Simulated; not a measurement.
# HfO2: relaxing cell and atoms, relaxing the atoms and single point

The task, for HfO2: 8 runs in a chain (relaxing cell and atoms, relaxing the atoms and single point).

Program: an electronic-structure code. Level of theory: DFT PBEsol, scalar-relativistic, plane waves, PAW. These are calculated values, not measurements.

### 1 The structure to begin with

Symmetry: Pca2_1, No. 29, orthorhombic system. The conventional cell has a = 5.219 Å, b = 5.005 Å, c = 5.033 Å, α = 90.00°, β = 90.00°, γ = 90.00°. Around Hf (site symmetry 1) lie 7 O at 2.02 to 2.23 Å. Around O (site symmetry 1) lie 3 Hf at 2.02 to 2.13 Å. O (site symmetry 1) has 4 Hf at 2.11 to 2.23 Å as nearest neighbours.

Coordinates:

```
Hf O
1.0
     5.21946    0.00000    0.00000
     0.00000    5.00476    0.00000
     0.00000    0.00000    5.03269
Hf O
4 8
Direct
  0.03301 0.26748 0.24144
  0.46699 0.26748 0.74144
  0.53301 0.73252 0.24144
  0.96699 0.73252 0.74144
  0.36787 0.07135 0.37927
  0.13213 0.07135 0.87927
  0.73395 0.46012 0.49229
  0.76605 0.46012 0.99229
  0.26605 0.53988 0.99229
  0.23395 0.53988 0.49229
  0.86787 0.92865 0.37927
  0.63213 0.92865 0.87927
```

The structure rests on an entry of the Materials Project (structure only); cell or positions may have been set otherwise for this series.

### 2 Relaxing cell and atoms: HfO2, no spin

Input file input.yaml:

```yaml
crystal:
  lattice:
    - [5.21946336, 0.0, 0.0]
    - [0.0, 5.00476369, 0.0]
    - [0.0, 0.0, 5.03268505]
  atoms:
    - { symbol: Hf, position: [0.033006, 0.26747918, 0.24144035] }
    - { symbol: Hf, position: [0.466994, 0.26747918, 0.74144035] }
    - { symbol: Hf, position: [0.533006, 0.73252082, 0.24144035] }
    - { symbol: Hf, position: [0.966994, 0.73252082, 0.74144035] }
    - { symbol: O, position: [0.36787255, 0.0713546, 0.37926726] }
    - { symbol: O, position: [0.13212745, 0.0713546, 0.87926726] }
    - { symbol: O, position: [0.73394852, 0.46011695, 0.49229239] }
    - { symbol: O, position: [0.76605148, 0.46011695, 0.99229239] }
    - { symbol: O, position: [0.26605148, 0.53988305, 0.99229239] }
    - { symbol: O, position: [0.23394852, 0.53988305, 0.49229239] }
    - { symbol: O, position: [0.86787255, 0.9286454, 0.37926726] }
    - { symbol: O, position: [0.63212745, 0.9286454, 0.87926726] }
scf:
  occupations: { method: fixed }
output:
  forces: true
  stress: true
  eigenvalues: true
hamiltonian:
  xc: pbesol
kpoints:
  mp_grid: { grid: [4, 4, 4] }
relax:
  f_tol: 0.003
  cell: { stress_tol: 0.03 }
```

Started as:

```console
$ dft run input.yaml --threads 8 --pin off --max-ram 16384MiB --backend cpu --events-out ev --progress --plain --runs-dir out
```

Standard output:

```text
Warning: RAYON_NUM_THREADS=8 ignored (pool sized by the plan → 8); use --threads N
Engine: dft, x86_64-unknown-linux-gnu
Pseudopotentials: kind: paw
Pseudopotential: Hf, paw, valence charge 26, recommended cutoff 420 eV (normal), Hf.paw
Pseudopotential: O, paw, valence charge 6, recommended cutoff 420 eV (normal), O.paw
Functional definition: PBEsol
  exchange = pbesol_x
  correlation = pbesol_c
Crystal: 12 atoms, lattice volume = 131.465 Å³
Basis set: ecut = 420 eV, 2577 PW (Γ), exchange–correlation on 72×72×72 points (8 copies of the dense FFT grid, shifted against one another)
Bands: 92, of which v1, the nominal top of the filled ones, is band 76 counted from 1 (75 counted from 0)
Symmetry: 4 space group operations
Space group: Pca21 (ITA 29), of the structure as read, at distance tolerance 5.1e-5 Å
k-points: 27 of 64 (time reversal used)
Non-local potential: Hf, projectors of the file, l = 0: 3, l = 1: 2, l = 2: 2, l = 3: 3
Non-local potential: O, projectors of the file, l = 0: 2, l = 1: 2, l = 2: 1
PAW form: soft (Blöchl's): semilocal exchange-correlation on the pseudo side does not see the compensation charge
PAW frozen core: Hf, regenerated for the run's functional, and the local potential with it (the file was generated under x = pbe(κ = 0.804, μ = 0.2195149727645171), c = pbe(β = 0.06672455060314922))
PAW frozen core: O, regenerated for the run's functional, and the local potential with it (the file was generated under x = pbe(κ = 0.804, μ = 0.2195149727645171), c = pbe(β = 0.06672455060314922))
PAW one-centre angular grid: Hf, 590 points (default); XC on 64 Gauss nodes
PAW one-centre angular grid: O, 110 points (default); XC on 64 Gauss nodes
Initial density: superposition of atomic densities (neutral atoms: chi_scale 0, normalization atom), corrected by the library's trained network
Initial wavefunctions: pseudopotential atomic-orbital guess
Functional: x = pbesol(κ = 0.804, μ = 0.12345679012345678), c = pbesol(β = 0.046)
SCF iter   1: F=—  HF=-66900.993473 eV  |F-HF|=—  |Δ(HF+E_count)|=         —  Δρ=1.85e-2  dr2=3.59e-1  ethr=1.77e-3  ⟨swp⟩=4.2  Hψ=6898  notcnv=0  defer=281
preconditioner: auto → Resta (q_TF=auto, 2.795 Å⁻¹)  ε∞=5.6  [insulator: Δε(μ)=4.219 eV  Ē_g=18.129 eV  n_scr=52 (ndim 8)  ℏωp=38.9 eV  f_vac=0.038  ε∞_Penn≈5.6]
SCF iter   2: F=—  HF=-66900.900739 eV  |F-HF|=—  |Δ(HF+E_count)|=   9.27e-2  Δρ=2.90e-3  dr2=4.72e-3  ethr=2.36e-4  ⟨swp⟩=2.0  Hψ=4426  notcnv=0  defer=370
SCF iter   3: F=—  HF=-66900.901011 eV  |F-HF|=—  |Δ(HF+E_count)|=   2.72e-4  Δρ=1.55e-3  dr2=1.78e-3  ethr=3.11e-6  ⟨swp⟩=2.0  Hψ=3717  notcnv=0  defer=374
SCF iter   4: F=—  HF=-66900.901574 eV  |F-HF|=—  |Δ(HF+E_count)|=   5.63e-4  Δρ=7.29e-4  dr2=5.19e-4  ethr=1.17e-6  ⟨swp⟩=2.0  Hψ=3712  notcnv=0  defer=374
SCF iter   5: F=—  HF=-66900.901245 eV  |F-HF|=—  |Δ(HF+E_count)|=   3.29e-4  Δρ=1.84e-4  dr2=4.78e-5  ethr=3.42e-7  ⟨swp⟩=2.0  Hψ=3826  notcnv=0  defer=258
SCF iter   6: F=—  HF=-66900.901425 eV  |F-HF|=—  |Δ(HF+E_count)|=   1.80e-4  Δρ=5.00e-5  dr2=4.12e-6  ethr=3.15e-8  ⟨swp⟩=2.0  Hψ=4278  notcnv=0  defer=258
SCF iter   7: F=—  HF=-66900.901425 eV  |F-HF|=—  |Δ(HF+E_count)|=   6.94e-8  Δρ=3.63e-5  dr2=1.31e-6  ethr=2.71e-9  ⟨swp⟩=2.0  Hψ=3862  notcnv=0  defer=258
SCF iter   8: F=-66900.901425 eV  HF=-66900.901425 eV  |F-HF|=1.23e-8  |Δ(HF+E_count)|=   1.91e-7  Δρ=5.58e-6  dr2=3.85e-8  ethr=6.58e-11  ⟨swp⟩=10.2  Hψ=13266  notcnv=0
SCF 1 converged in 8 iterations: F = -66900.901425 eV  dr2 = 3.85e-8
relax step   1: F+E_penalty+E_count = -66900.90142519 eV  Δ(F+E_penalty+E_count) = +0.000e0 eV  max|allowed force component| = 9.255e-2 eV/Å  Δτ_max = 0.0000 Å  P = +1.679 GPa  Ω = 131.465 Å³  (8 SCF iters, dr2 threshold 1.00e-7 eV, accepted)
Crystal: 12 atoms, lattice volume = 132.425 Å³
Basis set: ecut = 420 eV, 2597 PW (Γ), exchange–correlation on 72×72×72 points (8 copies of the dense FFT grid, shifted against one another)
Initial density: handed on by an earlier stage of this run
Initial wavefunctions: those handed on with the density
iter 1 solved again at ethr=1.21e-6 eV; its pass at ethr=3.10e-3 eV (dr2=1.83e-3 eV) is discarded
SCF iter   1: F=—  HF=-66900.901998 eV  |F-HF|=—  |Δ(HF+E_count)|=         —  Δρ=1.16e-3  dr2=1.39e-3  ethr=1.21e-6  ⟨swp⟩=2.0  Hψ=8992  notcnv=0  defer=374
preconditioner: auto → Resta (q_TF=auto, 2.792 Å⁻¹)  ε∞=5.6  [insulator: Δε(μ)=4.378 eV  Ē_g=18.138 eV  n_scr=52 (ndim 8)  ℏωp=38.7 eV  f_vac=0.036  ε∞_Penn≈5.6]
SCF iter   2: F=—  HF=-66900.901673 eV  |F-HF|=—  |Δ(HF+E_count)|=   3.25e-4  Δρ=5.24e-4  dr2=4.06e-4  ethr=9.13e-7  ⟨swp⟩=2.0  Hψ=3619  notcnv=0  defer=269
SCF iter   3: F=—  HF=-66900.901759 eV  |F-HF|=—  |Δ(HF+E_count)|=   8.61e-5  Δρ=2.36e-4  dr2=8.70e-5  ethr=2.67e-7  ⟨swp⟩=2.0  Hψ=2794  notcnv=0  defer=256
SCF iter   4: F=—  HF=-66900.901737 eV  |F-HF|=—  |Δ(HF+E_count)|=   2.19e-5  Δρ=6.32e-5  dr2=5.15e-6  ethr=5.72e-8  ⟨swp⟩=2.0  Hψ=4172  notcnv=0  defer=261
SCF iter   5: F=—  HF=-66900.901741 eV  |F-HF|=—  |Δ(HF+E_count)|=   3.40e-6  Δρ=2.53e-5  dr2=7.86e-7  ethr=7.89e-10  ⟨swp⟩=10.4  Hψ=13354  notcnv=0
SCF iter   6: F=-66900.901740 eV  HF=-66900.901740 eV  |F-HF|=3.23e-7  |Δ(HF+E_count)|=   5.23e-7  Δρ=1.32e-5  dr2=1.76e-7  ethr=5.17e-10  ⟨swp⟩=5.5  Hψ=9925  notcnv=0
SCF 2 converged in 6 iterations: F = -66900.901740 eV  dr2 = 1.76e-7
relax step   2: F+E_penalty+E_count = -66900.90173973 eV  Δ(F+E_penalty+E_count) = -3.145e-4 eV  max|allowed force component| = 4.084e-2 eV/Å  Δτ_max = 0.0038 Å  P = -0.363 GPa  Ω = 132.425 Å³  energy of the carried Pulay correction = -5.255e-3 eV  (6 SCF iters, dr2 threshold 1.20e-6 eV, accepted)
Crystal: 12 atoms, lattice volume = 132.282 Å³
iter 1 solved again at ethr=4.76e-8 eV; its pass at ethr=3.10e-3 eV (dr2=7.23e-5 eV) is discarded
SCF iter   1: F=—  HF=-66900.902856 eV  |F-HF|=—  |Δ(HF+E_count)|=         —  Δρ=2.87e-4  dr2=6.22e-5  ethr=4.76e-8  ⟨swp⟩=2.1  Hψ=8930  notcnv=0  defer=268
preconditioner: auto → Resta (q_TF=auto, 2.792 Å⁻¹)  ε∞=5.6  [insulator: Δε(μ)=4.381 eV  Ē_g=18.149 eV  n_scr=52 (ndim 8)  ℏωp=38.7 eV  f_vac=0.035  ε∞_Penn≈5.6]
SCF iter   2: F=—  HF=-66900.903054 eV  |F-HF|=—  |Δ(HF+E_count)|=   1.97e-4  Δρ=1.50e-4  dr2=1.87e-5  ethr=4.09e-8  ⟨swp⟩=2.0  Hψ=4172  notcnv=0  defer=280
SCF iter   3: F=—  HF=-66900.903049 eV  |F-HF|=—  |Δ(HF+E_count)|=   4.49e-6  Δρ=4.18e-5  dr2=2.13e-6  ethr=1.23e-8  ⟨swp⟩=2.0  Hψ=4040  notcnv=0  defer=337
SCF iter   4: F=-66900.903048 eV  HF=-66900.903048 eV  |F-HF|=6.42e-8  |Δ(HF+E_count)|=   7.78e-7  Δρ=1.41e-5  dr2=2.74e-7  ethr=2.63e-10  ⟨swp⟩=9.9  Hψ=13544  notcnv=0
SCF 3 converged in 4 iterations: F = -66900.903048 eV  dr2 = 2.74e-7
relax step   3: F+E_penalty+E_count = -66900.90304833 eV  Δ(F+E_penalty+E_count) = -1.309e-3 eV  max|allowed force component| = 2.704e-2 eV/Å  Δτ_max = 0.0014 Å  P = -0.097 GPa  Ω = 132.282 Å³  energy of the carried Pulay correction = -4.478e-3 eV  (4 SCF iters, dr2 threshold 4.00e-7 eV, accepted)
[... 9 lines left out ...]
relax step   4: F+E_penalty+E_count = -66900.90362437 eV  Δ(F+E_penalty+E_count) = -5.760e-4 eV  max|allowed force component| = 1.920e-3 eV/Å  Δτ_max = 0.0032 Å  P = -0.003 GPa  Ω = 132.225 Å³  energy of the carried Pulay correction = -4.166e-3 eV  (5 SCF iters, dr2 threshold 4.57e-8 eV, accepted)
[... 10 lines left out ...]
relax step   5: F+E_penalty+E_count = -66900.90761214 eV  Δ(F+E_penalty+E_count) = -3.988e-3 eV  max|allowed force component| = 2.022e-3 eV/Å  Δτ_max = 0.0000 Å  P = +0.054 GPa  Ω = 132.225 Å³  stress off target by 6.29e-2 GPa  SCF on the basis re-selected at this cell (its energy is not comparable with the rows above)  (6 SCF iters)
[... 10 lines left out ...]
relax step   6: F+E_penalty+E_count = -66900.90762558 eV  Δ(F+E_penalty+E_count) = -1.344e-5 eV  max|allowed force component| = 1.476e-3 eV/Å  Δτ_max = 0.0013 Å  P = +0.032 GPa  Ω = 132.224 Å³  energy of the carried Pulay correction = +8.780e-6 eV  (5 SCF iters, dr2 threshold 9.90e-9 eV, accepted)
[... 9 lines left out ...]
relax step   7: F+E_penalty+E_count = -66900.90751612 eV  Δ(F+E_penalty+E_count) = +1.095e-4 eV  max|allowed force component| = 9.138e-4 eV/Å  Δτ_max = 0.0005 Å  P = +0.000 GPa  Ω = 132.244 Å³  energy of the carried Pulay correction = -1.050e-4 eV  (5 SCF iters, dr2 threshold 4.75e-9 eV, accepted)
iter 1 solved again at ethr=8.68e-8 eV; its pass at ethr=3.10e-3 eV (dr2=1.32e-4 eV) is discarded
SCF iter   1: F=—  HF=-66900.907427 eV  |F-HF|=—  |Δ(HF+E_count)|=         —  Δρ=2.50e-5  dr2=1.90e-8  ethr=8.68e-8  ⟨swp⟩=3.1  Hψ=13282  notcnv=0  defer=374
eigensolver tolerance schedule: the retry pair's looser diagonalisation over-reported the residual by 6927.48 of it (diagonalisation noise at 0.24 of the residual, at the tolerance the schedule requests for it); recorded, not acted on — ethr = c·dr2/N_el stays at c = 1.0e-1
preconditioner: auto → Resta (q_TF=auto, 2.792 Å⁻¹)  ε∞=5.6  [insulator: Δε(μ)=4.381 eV  Ē_g=18.156 eV  n_scr=52 (ndim 8)  ℏωp=38.7 eV  f_vac=0.035  ε∞_Penn≈5.6]
SCF iter   2: F=—  HF=-66900.907643 eV  |F-HF|=—  |Δ(HF+E_count)|=   2.16e-4  Δρ=1.26e-5  dr2=4.81e-9  ethr=1.25e-11  ⟨swp⟩=3.6  Hψ=6467  notcnv=0  defer=260
SCF iter   3: F=—  HF=-66900.907643 eV  |F-HF|=—  |Δ(HF+E_count)|=   7.03e-7  Δρ=1.22e-6  dr2=5.56e-10  ethr=3.17e-12  ⟨swp⟩=2.0  Hψ=3344  notcnv=0  defer=260
SCF iter   4: F=-66900.907643 eV  HF=-66900.907643 eV  |F-HF|=2.91e-11  |Δ(HF+E_count)|=   3.96e-9  Δρ=2.85e-7  dr2=3.34e-11  ethr=1.00e-12  ⟨swp⟩=10.7  Hψ=12887  notcnv=0
SCF 8 converged in 4 iterations: F = -66900.907643 eV  dr2 = 3.34e-11
relax step   8: F+E_penalty+E_count = -66900.90764337 eV  Δ(F+E_penalty+E_count) = -1.272e-4 eV  max|allowed force component| = 9.080e-4 eV/Å  Δτ_max = 0.0000 Å  P = +0.001 GPa  Ω = 132.244 Å³  stress off target by 1.06e-2 GPa  SCF on the basis re-selected at this cell (its energy is not comparable with the rows above)  (4 SCF iters)
basis re-selected at this cell: Δ(F+E_penalty+E_count) = -1.272e-4 eV, ΔP = +0.001 GPa vs the last step (what re-selecting the basis moved, of the pressure what is left beyond the Pulay correction that the steps carried, after the strain that the cell walked since its last selection, with what the two solves' SCF thresholds leave and, on support functions, any second-order correction that the steps lacked; it is no measure of the basis error at this ecutwfc). This SCF's stress stands 1.06e-2 GPa from its target on what of the cell is left free (relax.cell.stress_tol is 3.00e-2 GPa) and its largest allowed force component is 9.08e-4 eV/Å (relax.f_tol is 3.00e-3 eV/Å): within both
SCF converged after 4 iterations
Free energy (F): -66900.907643 eV
Harris-Foulkes:  -66900.907643 eV  (|F-HF|=2.91e-11)
Internal energy: -66900.907643 eV  (E = F + TS)
E sigma→0 (E₀):  -66900.907643 eV
Fermi energy:    14.974851 eV
--- Per-component energies (eV) ---
  E_band       = 139.418539
  E_kinetic    = 3087.713577
  E_local      = -23435.562690  (includes V_loc(G=0)·N_el)
  E_nonlocal   = -4562.098106
  E_hartree    = 10731.360944
  E_xc         = -1774.476879
  E_vxc        = -1813.322815  (∫ρ·V_xc dr)
  E_paw        = -28446.948368  (= ΣΔE_a)
  E_vpaw       = 5399.946689  (= ΣTr[D̂ρ^β])
  E_aug_tail   = 0.019701  (compensation charges beyond the density's cutoff)
  E_ewald      = -22506.202493
  E_core_change = 5.286670  (= ΣΔE_core)
  E_smearing   = -0.000000  (= −TS)
  E_closure    = -0.000000  (closes the sum)
  Σ components = -66900.907643   (vs F -66900.907643, Δ=0.00e0)
--- Forces (eV/Å), atoms counted from 1 ---
  atom   1  Hf     0.00041624     0.00060107     0.00060802
  atom   2  Hf    -0.00041624     0.00060107     0.00060802
  atom   3  Hf     0.00041624    -0.00060107     0.00060802
  atom   4  Hf    -0.00041624    -0.00060107     0.00060802
  atom   5  O      0.00024934    -0.00066409    -0.00046005
  atom   6  O     -0.00024934    -0.00066409    -0.00046005
  atom   7  O     -0.00090801    -0.00018231    -0.00014774
  atom   8  O      0.00090801    -0.00018231    -0.00014774
  atom   9  O      0.00090801     0.00018231    -0.00014774
  atom  10  O     -0.00090801     0.00018231    -0.00014774
  atom  11  O      0.00024934     0.00066409    -0.00046005
  atom  12  O     -0.00024934     0.00066409    -0.00046005
  max |Σ_I F_I| component: 8.87e-7 eV/Å
--- Stress (GPa, compression-positive) ---
       -0.005069       0.000000       0.000000
        0.000000      -0.001950       0.000000
        0.000000       0.000000       0.010597
  P = ⅓ Tr σ = 0.0012 GPa (0.012 kbar)
--- Band table (eV; the first three rows and the last of 27) ---
  k-point 0: bands = ["-45.3157", "-45.2949", "-45.2946", "-45.2927", "-14.4335", "-14.4111", "-14.4060", "-14.1331", "-14.0889", "-14.0741", "-14.0589", "-14.0477", "-14.0382", "-13.9323", "-13.9175", "-13.9174", "-3.2218", "-1.7869", "-1.5641", "-1.5594", "-1.0559", "-0.9487", "-0.9055", "-0.8095", "4.7986", "4.8044", "4.8082", "4.8105", "4.8129", "4.8140", "4.8173", "4.8178", "4.8196", "4.8231", "4.8248", "4.8273", "4.8309", "4.8318", "4.8364", "4.8366", "4.8405", "4.8411", "4.8442", "4.8497", "4.8560", "4.8579", "4.8585", "4.8623", "4.8795", "4.8944", "4.8965", "4.9709", "9.3023", "9.4054", "9.5357", "10.2350", "10.3976", "10.4620", "11.7813", "11.8475", "11.8485", "11.8700", "12.3868", "12.6717", "12.8398", "12.9622", "13.1047", "13.3077", "13.5025", "13.7298", "13.8203", "14.0232", "14.2642", "14.8062", "14.9237", "14.9749", "19.8242", "20.1032", "20.2152", "20.6417", "20.7668", "20.8520", "20.9047", "21.0438", "21.2987", "21.7404", "22.3960", "22.3961", "22.5901", "22.6075", "23.3277", "23.3778"]
  k-point 1: bands = ["-45.3123", "-45.2961", "-45.2949", "-45.2947", "-14.3765", "-14.3736", "-14.3648", "-14.1919", "-14.1054", "-14.0776", "-14.0749", "-14.0554", "-14.0078", "-13.9703", "-13.9490", "-13.9346", "-2.9528", "-1.7463", "-1.6787", "-1.5901", "-1.1655", "-0.9404", "-0.9070", "-0.8860", "4.7958", "4.8022", "4.8076", "4.8089", "4.8091", "4.8151", "4.8156", "4.8200", "4.8222", "4.8241", "4.8262", "4.8268", "4.8298", "4.8319", "4.8356", "4.8356", "4.8418", "4.8453", "4.8498", "4.8499", "4.8558", "4.8568", "4.8596", "4.8599", "4.8783", "4.8933", "4.8976", "4.9528", "9.4469", "9.6080", "9.9314", "10.3072", "10.5779", "10.9501", "11.2793", "11.4179", "11.6507", "12.0183", "12.0538", "12.7262", "12.7436", "12.8046", "13.0153", "13.3636", "13.5018", "13.6120", "13.8873", "13.9472", "14.1937", "14.7316", "14.8208", "14.8323", "19.6295", "20.0343", "20.1090", "20.5296", "20.8112", "20.9456", "21.0250", "21.1146", "21.8447", "22.0897", "22.4375", "22.4921", "22.5492", "22.7627", "23.2654", "23.6641"]
  k-point 2: bands = ["-45.3042", "-45.3042", "-45.2948", "-45.2948", "-14.2962", "-14.2962", "-14.2759", "-14.2759", "-14.1648", "-14.1648", "-14.0621", "-14.0621", "-13.9830", "-13.9830", "-13.9702", "-13.9702", "-2.2941", "-2.2941", "-1.6605", "-1.6605", "-1.0650", "-1.0650", "-0.9208", "-0.9208", "4.7958", "4.7958", "4.8074", "4.8074", "4.8095", "4.8095", "4.8156", "4.8156", "4.8266", "4.8266", "4.8294", "4.8294", "4.8353", "4.8353", "4.8357", "4.8357", "4.8423", "4.8423", "4.8468", "4.8468", "4.8531", "4.8531", "4.8665", "4.8665", "4.8857", "4.8857", "4.9149", "4.9149", "9.7610", "9.7610", "10.5881", "10.5881", "10.8504", "10.8504", "11.2482", "11.2482", "11.3762", "11.3762", "12.4111", "12.4111", "12.4785", "12.4785", "13.0614", "13.0614", "13.3094", "13.3094", "14.0377", "14.0377", "14.6435", "14.6435", "14.7157", "14.7157", "19.5328", "19.5328", "20.2239", "20.2239", "21.0468", "21.0468", "21.1381", "21.1381", "22.4477", "22.4477", "22.4507", "22.4507", "22.9301", "22.9301", "23.9102", "23.9102"]
  k-point 26: bands = ["-45.2995", "-45.2995", "-45.2995", "-45.2995", "-14.4106", "-14.4106", "-14.4106", "-14.4106", "-13.9962", "-13.9962", "-13.9962", "-13.9962", "-13.9650", "-13.9650", "-13.9650", "-13.9650", "-2.0696", "-2.0696", "-2.0696", "-2.0696", "-0.9103", "-0.9103", "-0.9103", "-0.9103", "4.8024", "4.8024", "4.8024", "4.8024", "4.8167", "4.8167", "4.8167", "4.8167", "4.8264", "4.8264", "4.8264", "4.8264", "4.8347", "4.8347", "4.8347", "4.8347", "4.8469", "4.8469", "4.8469", "4.8469", "4.8599", "4.8599", "4.8599", "4.8599", "4.8859", "4.8859", "4.8859", "4.8859", "10.5664", "10.5664", "10.5664", "10.5664", "11.0218", "11.0218", "11.0218", "11.0218", "12.0233", "12.0233", "12.0233", "12.0233", "12.8120", "12.8120", "12.8120", "12.8120", "13.4767", "13.4767", "13.4767", "13.4767", "14.1422", "14.1422", "14.1422", "14.1422", "19.5818", "19.5818", "19.5818", "19.5818", "20.8608", "20.8608", "20.8608", "20.8608", "21.9871", "21.9871", "21.9871", "21.9871", "23.7070", "23.7070", "23.7070", "23.7070"]
--- Relaxed structure (6 steps of the walk, 6 accepted, 2 SCFs on fresh bases) ---
  F+E_penalty+E_count = -66900.90764337 eV   max|allowed force component| = 9.080e-4 eV/Å   (the final SCF, on the basis selected at the relaxed cell)
  cell:  # Å, volume = 132.2444 Å³
    - [5.228243103796619, 0.0, 0.0]
    - [0.0, 5.017367706144599, 0.0]
    - [0.0, 0.0, 5.041336307555674]
  atoms:
    - { symbol: Hf, position: [0.03289772365923238, 0.2675506993626889, 0.2422913992584861] }
    - { symbol: Hf, position: [0.46710227634076756, 0.2675506993626889, 0.742291399258486] }
    - { symbol: Hf, position: [0.5328977236592325, 0.7324493006373112, 0.2422913992584861] }
    - { symbol: Hf, position: [0.9671022763407676, 0.7324493006373112, 0.742291399258486] }
    - { symbol: O, position: [0.3679808031908224, 0.0717008355864756, 0.37992842520997044] }
    - { symbol: O, position: [0.13201919680917767, 0.0717008355864756, 0.8799284252099703] }
    - { symbol: O, position: [0.7339704937039331, 0.459696681442412, 0.4907801755315434] }
    - { symbol: O, position: [0.7660295062960669, 0.459696681442412, 0.9907801755315437] }
    - { symbol: O, position: [0.266029506296067, 0.5403033185575881, 0.9907801755315437] }
    - { symbol: O, position: [0.23397049370393305, 0.5403033185575881, 0.4907801755315434] }
    - { symbol: O, position: [0.8679808031908226, 0.9282991644135243, 0.37992842520997044] }
    - { symbol: O, position: [0.6320191968091777, 0.9282991644135243, 0.8799284252099703] }
```

Wall time 20 s (8 threads of Intel Xeon 6975P-C (Granite Rapids), shared host); peak memory 0.99 GiB.

The steps of the relaxation:

| step | energy from step 1 (eV/cell) | largest force component (eV/Å) | pressure (GPa) | volume (Å³) |
| --- | --- | --- | --- | --- |
| 1 | 0.0000 | 0.0926 | 1.68 | 131.46 |
| 2 | -0.0003 | 0.0408 | -0.36 | 132.42 |
| 3 | -0.0016 | 0.0270 | -0.10 | 132.28 |
| 4 | -0.0022 | 0.0019 | 0.00 | 132.23 |
| 5 | -0.0062 | 0.0020 | 0.05 | 132.23 |
| 6 | -0.0062 | 0.0015 | 0.03 | 132.22 |
| 7 | -0.0061 | 0.0009 | 0.00 | 132.24 |
| 8 | -0.0062 | 0.0009 | 0.00 | 132.24 |

Step 1 is the start. Steps 5, 8 each repeat the geometry before them on a plane-wave basis chosen anew, so the energy can jump there without any move.

|  | before | after | change |
| --- | --- | --- | --- |
| a (Å) | 5.219 | 5.228 | +0.2 % |
| b (Å) | 5.005 | 5.017 | +0.3 % |
| c (Å) | 5.033 | 5.041 | +0.2 % |
| volume (Å³/atom) | 10.96 | 11.02 | +0.6 % |
| shortest distance (Å) | 2.025 | 2.030 | +0.3 % |
| space group (0.01 Å) | Pca2_1 | Pca2_1 | same |

The run keeps the 4 symmetry operations of the start, so it could not have lowered the symmetry.

(Part 1 of 2 ends here.)
